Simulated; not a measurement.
# CH₃F₃Ti: single points with varied inputs

How do the results and run time of CH₃F₃Ti respond when the settings are drawn wide?

Method: the settings change from run to run; program: unnamed code, Gaussian basis.

## 1. The molecule

An earlier PBE0-D4 in a triple-zeta def2 set relaxation fixed the geometry.

SMILES `[CH3][Ti]([F])([F])[F]`, 8 atoms, charge 0, spin multiplicity 1.

Atoms are counted from 1 here; the program's logs count them from 0.

Bond lengths: C1–Ti2 2.036 Å, C1–H6 1.094 Å, C1–H7 1.094 Å, C1–H8 1.094 Å, Ti2–F3 1.750 Å, Ti2–F4 1.750 Å, Ti2–F5 1.750 Å. Angles: Ti2–C1–H6 109.1°, Ti2–C1–H7 109.1°, Ti2–C1–H8 109.1°, H6–C1–H7 109.8°, H6–C1–H8 109.8°, H7–C1–H8 109.8°, C1–Ti2–F3 105.8°, C1–Ti2–F4 105.8°, C1–Ti2–F5 105.8°, F3–Ti2–F4 112.9°, F3–Ti2–F5 112.9°, F4–Ti2–F5 112.9°.

Coordinates:

```mol
CH3F3Ti
  3D, bonds by distance, orders not assigned

  8  7  0  0  0  0  0  0  0  0999 V2000
   -0.9147   -0.0580    0.5115 C   0  0
    0.8598    0.0394   -0.4818 Ti  0  0
    1.8756   -1.1920    0.2344 F   0  0
    0.4848   -0.2804   -2.1606 F   0  0
    1.4661    1.6593   -0.2174 F   0  0
   -1.3447   -1.0548    0.3788 H   0  0
   -0.7407    0.1329    1.5743 H   0  0
   -1.5940    0.6966    0.1050 H   0  0
  1  2  8  0
  2  3  8  0
  2  4  8  0
  2  5  8  0
  1  6  8  0
  1  7  8  0
  1  8  8  0
M  END
```

## 2. r2SCAN/pcseg-2

Options: multiplicity 3, atoms shaken by 0.15 Å.

File in.yaml:

```yaml
crystal:
  periodic: [false, false, false]
  atoms:
    - {symbol: C, position_ang: [-0.924066, 0.014011, 0.470244]}
    - {symbol: Ti, position_ang: [0.711330, -0.196156, -0.330605]}
    - {symbol: F, position_ang: [1.903944, -1.313668, 0.381798]}
    - {symbol: F, position_ang: [0.371475, -0.299067, -2.155940]}
    - {symbol: F, position_ang: [1.443955, 1.790982, -0.208158]}
    - {symbol: H, position_ang: [-1.234863, -1.039548, 0.271687]}
    - {symbol: H, position_ang: [-0.557502, 0.101934, 1.577512]}
    - {symbol: H, position_ang: [-1.537736, 0.891344, 0.066575]}
basis:
  gaussian: {orbitals: pcseg-2}
magnetization: {spin_polarized: true, initial_magnetization: 2}
hamiltonian: {xc: {name: r2SCAN}}
```

Run with:

```sh
$ dft run in.yaml --threads 4 --pin off --events-out ev --progress --plain --max-ram 10444MiB
```

What it wrote:

```text
Functional definition: r2SCAN
  name "r2SCAN"
  cite "Furness, Kaplan, Ning, Perdew & Sun, J. Phys. Chem. Lett. 11, 8208 (2020) doi:10.1021/acs.jpclett.0c02405"
  cite "Furness, Kaplan, Ning, Perdew & Sun, J. Phys. Chem. Lett. 11, 9248 (2020) doi:10.1021/acs.jpclett.0c03077"
  parent r2scan
  parameter k0 = 0.174
  parameter k1 = 0.065
  parameter a1 = 4.9479
  exchange = r2scan_x(k0 = k0, k1 = k1, a1 = a1)
  correlation = r2scan_c
1218 factors; their error is unknown
mean field evaluation 1: about -32338.1206 eV, gradient 5.6e1 eV
mean field evaluation 2: about -32304.5951 eV, gradient 1.0e2 eV
mean field evaluation 4: about -32340.2802 eV, gradient 5.3e1 eV
mean field evaluation 8: about -32352.5000 eV, gradient 3.0e0 eV
mean field evaluation 16: about -32352.4917 eV, gradient 7.9e-2 eV
mean field evaluation 32: about -32352.4918 eV, gradient 1.5e-4 eV
mean field evaluation 64: about -32350.2616 eV, gradient 2.2e1 eV
mean field evaluation 96: about -32352.4094 eV, gradient 2.2e0 eV
mean field -32352.49175666 eV, -1188.9321427508 hartree, gradient 4.4e-6 eV, S^2 2.009188; 10 other end points of the search recorded, 0 dependent functions left out
reference -32352.49177080 eV, -1188.9321432704 hartree; 30, 28 occupied and 188, 190 virtual orbitals, 1218 factors
Total energy: -32352.49177080 eV, -1188.9321432704 hartree
```

Wall time 16 s (4 threads of Intel Xeon Platinum 8488C, shared host); peak memory 0.74 GiB.

⟨S²⟩ 2.009.

## 3. revPBE/def2-TZVP

This run has multiplicity 3, finite nuclei, high accuracy.

File in.yaml:

```yaml
crystal:
  periodic: [false, false, false]
  atoms:
    - {symbol: C, position_ang: [-0.914706, -0.057978, 0.511517]}
    - {symbol: Ti, position_ang: [0.859808, 0.039435, -0.481815]}
    - {symbol: F, position_ang: [1.875645, -1.192013, 0.234394]}
    - {symbol: F, position_ang: [0.484821, -0.280446, -2.160629]}
    - {symbol: F, position_ang: [1.466132, 1.659253, -0.217395]}
    - {symbol: H, position_ang: [-1.344718, -1.054778, 0.378819]}
    - {symbol: H, position_ang: [-0.740740, 0.132912, 1.574261]}
    - {symbol: H, position_ang: [-1.594044, 0.696616, 0.105047]}
basis:
  gaussian: {orbitals: def2-TZVP, nuclear_model: gaussian}
magnetization: {spin_polarized: true, initial_magnetization: 2}
hamiltonian: {xc: {name: revPBE}}
accuracy: high
output: {forces: true}
```

The command is unchanged.

What it wrote (excerpt; [...] marks lines left out):

```text
Functional definition: revPBE
  name "revPBE"
  cite "Zhang & Yang, Phys. Rev. Lett. 80, 890 (1998) doi:10.1103/PhysRevLett.80.890"
  cite "Perdew, Burke & Ernzerhof, Phys. Rev. Lett. 77, 3865 (1996) doi:10.1103/PhysRevLett.77.3865"
[...]
3299 factors; integrals over basis functions are off by at most 3.4e-8 eV
[...]
mean field -32352.47608823 eV, -1188.9315669467 hartree, gradient 1.9e-8 eV, S^2 2.004690; 8 other end points of the search recorded, 0 dependent functions left out
[...]
reference -32352.47609525 eV, -1188.9315672045 hartree; 30, 28 occupied and 157, 159 virtual orbitals, 3299 factors
Total energy: -32352.47609525 eV, -1188.9315672045 hartree
Atom 0 at    -0.914706    -0.057978     0.511517 Å, force    -4.474955    -0.296829     2.555273 eV/Å
Atom 1 at     0.859808     0.039435    -0.481815 Å, force     2.153372    -0.824488    -0.261137 eV/Å
Atom 2 at     1.875645    -1.192013     0.234394 Å, force     0.791602    -1.332428     0.929766 eV/Å
Atom 3 at     0.484821    -0.280446    -2.160629 Å, force    -0.727244    -0.129960    -2.523644 eV/Å
Atom 4 at     1.466132     1.659253    -0.217395 Å, force     0.627757     2.547838     0.159199 eV/Å
Atom 5 at    -1.344718    -1.054778     0.378819 Å, force     0.377886    -0.552432    -0.470183 eV/Å
Atom 6 at    -0.740740     0.132912     1.574261 Å, force     0.751710     0.181499     0.267376 eV/Å
Atom 7 at    -1.594044     0.696616     0.105047 Å, force     0.499872     0.406799    -0.656649 eV/Å
Dipole moment:    -0.941412    -0.075753     0.551168 e Å
```

Run time: 60 s. Hardware: 4 threads of Intel Xeon Platinum 8488C, shared host; peak memory 1.1 GiB.

Largest force 5.162 eV/Å, dipole 5.25 D, ⟨S²⟩ 2.005.

## 4. wB97X/def2-TZVPP

Set apart from the defaults: a point charge of 0.50 e beside it, high accuracy.

in.yaml, as its differences from that of step 3:

```diff
@@ -12,5 +12,4 @@
 basis:
-  gaussian: {orbitals: def2-TZVP, nuclear_model: gaussian}
-magnetization: {spin_polarized: true, initial_magnetization: 2}
-hamiltonian: {xc: {name: revPBE}}
+  gaussian: {orbitals: def2-TZVPP, point_charges: [{charge: 0.50, position_ang: [4.512, -0.101, 0.866]}]}
+hamiltonian: {xc: {name: wB97X}}
 accuracy: high
```

Launched as before.

What it wrote (excerpt; [...] marks lines left out):

```text
Functional definition: wB97X
  name "wB97X"
  cite "Chai & Head-Gordon, J. Chem. Phys. 128, 084106 (2008) doi:10.1063/1.2834918"
  cite "Becke, J. Chem. Phys. 107, 8554 (1997) doi:10.1063/1.475007"
[...]
  # The coefficients of nought are those of the uniform gas.
[...]
      + exact_x_lr(omega)
[...]
      + integral(e_c_pw_opposite_spin*poly(b97_u_opposite, 1, cos1, cos2, cos3, cos4))
4033 factors; integrals over basis functions are off by at most 3.1e-8 eV
456 factors; integrals over basis functions are off by at most 2.1e-9 eV
[...]
mean field -32360.01507108 eV, -1189.2086194562 hartree, gradient 8.6e-8 eV, S^2 0.000000; 0 other end points of the search recorded, 0 dependent functions left out
[...]
reference -32360.01506618 eV, -1189.2086192762 hartree; 29, 29 occupied and 201, 201 virtual orbitals, 4033 factors
Total energy: -32360.01506618 eV, -1189.2086192762 hartree
Atom 0 at    -0.914706    -0.057978     0.511517 Å, force     0.102989    -0.001387    -0.031292 eV/Å
Atom 1 at     0.859808     0.039435    -0.481815 Å, force    -1.139056     0.161981    -0.428193 eV/Å
Atom 2 at     1.875645    -1.192013     0.234394 Å, force     0.687822    -0.311512     0.338685 eV/Å
Atom 3 at     0.484821    -0.280446    -2.160629 Å, force     0.062075    -0.001639     0.036379 eV/Å
Atom 4 at     1.466132     1.659253    -0.217395 Å, force     0.286320     0.200884     0.115300 eV/Å
Atom 5 at    -1.344718    -1.054778     0.378819 Å, force     0.031142     0.066054     0.002560 eV/Å
Atom 6 at    -0.740740     0.132912     1.574261 Å, force    -0.023406    -0.007275    -0.058223 eV/Å
Atom 7 at    -1.594044     0.696616     0.105047 Å, force     0.055526    -0.051216     0.023204 eV/Å
Dipole moment:    -0.461494    -0.004454     0.125482 e Å
```

Run time: 25 s. Hardware: 4 threads of Intel Xeon Platinum 8488C, shared host; peak memory 2 GiB.

Largest force 1.228 eV/Å, dipole 2.30 D.

## 5. PBE-QIDH/cc-pVTZ-DK

This run has charge +1, multiplicity 2, high accuracy.

in.yaml, as its differences from that of step 4:

```diff
@@ -12,4 +12,6 @@
 basis:
-  gaussian: {orbitals: def2-TZVPP, point_charges: [{charge: 0.50, position_ang: [4.512, -0.101, 0.866]}]}
-hamiltonian: {xc: {name: wB97X}}
+  gaussian: {orbitals: cc-pVTZ-DK}
+total_charge: 1
+magnetization: {spin_polarized: true, initial_magnetization: 1}
+hamiltonian: {xc: {name: PBE-QIDH}}
 accuracy: high
```

Launched as before.

What it wrote (excerpt; [...] marks lines left out):

```text
Functional definition: PBE-QIDH
  name "PBE-QIDH"
  cite "Brémond, Sancho-García, Pérez-Jiménez & Adamo, J. Chem. Phys. 141, 031101 (2014) doi:10.1063/1.4890314"
  cite "Perdew, Burke & Ernzerhof, Phys. Rev. Lett. 77, 3865 (1996) doi:10.1103/PhysRevLett.77.3865"
[...]
4128 factors; integrals over basis functions are off by at most 9.3e-9 eV
[...]
mean field -32443.95056886 eV, -1192.2931921062 hartree, gradient 1.2e-8 eV, S^2 0.754865; 0 other end points of the search recorded, 0 dependent functions left out
9 core orbitals not correlated: weight in the atoms' cores, before any rotation towards them, 1.000 or more for the frozen orbitals, at most 0.000 for the correlated occupied ones
reference -32443.95057130 eV, -1192.2931921958 hartree; 20, 19 occupied and 201, 202 virtual orbitals, 4128 factors
second order -41.74811385 eV of doubles, -0.00000000 eV of singles
[...]
Total energy: -32457.86660925 eV, -1192.8045971578 hartree
Relativity: scalar
Atom 0 at    -0.914706    -0.057978     0.511517 Å, force    -4.977905    -0.273239     2.786493 eV/Å
Atom 1 at     0.859808     0.039435    -0.481815 Å, force     3.820015     0.209811    -2.138515 eV/Å
Atom 2 at     1.875645    -1.192013     0.234394 Å, force    -1.147843     1.292261    -0.710331 eV/Å
Atom 3 at     0.484821    -0.280446    -2.160629 Å, force     0.316619     0.332601     1.811485 eV/Å
Atom 4 at     1.466132     1.659253    -0.217395 Å, force    -0.716617    -1.709911    -0.234587 eV/Å
Atom 5 at    -1.344718    -1.054778     0.378819 Å, force     0.854840    -0.341025    -0.627213 eV/Å
Atom 6 at    -0.740740     0.132912     1.574261 Å, force     1.095516     0.132488    -0.150813 eV/Å
Atom 7 at    -1.594044     0.696616     0.105047 Å, force     0.755375     0.357013    -0.736520 eV/Å
Dipole moment:    -1.125685    -0.061804     0.630150 e Å
```

It took 66 s on 4 threads of Intel Xeon Platinum 8488C, shared host; peak memory 2.1 GiB.

Largest force 5.711 eV/Å, ⟨S²⟩ 0.755.

(Continued in part 2 of 2.)
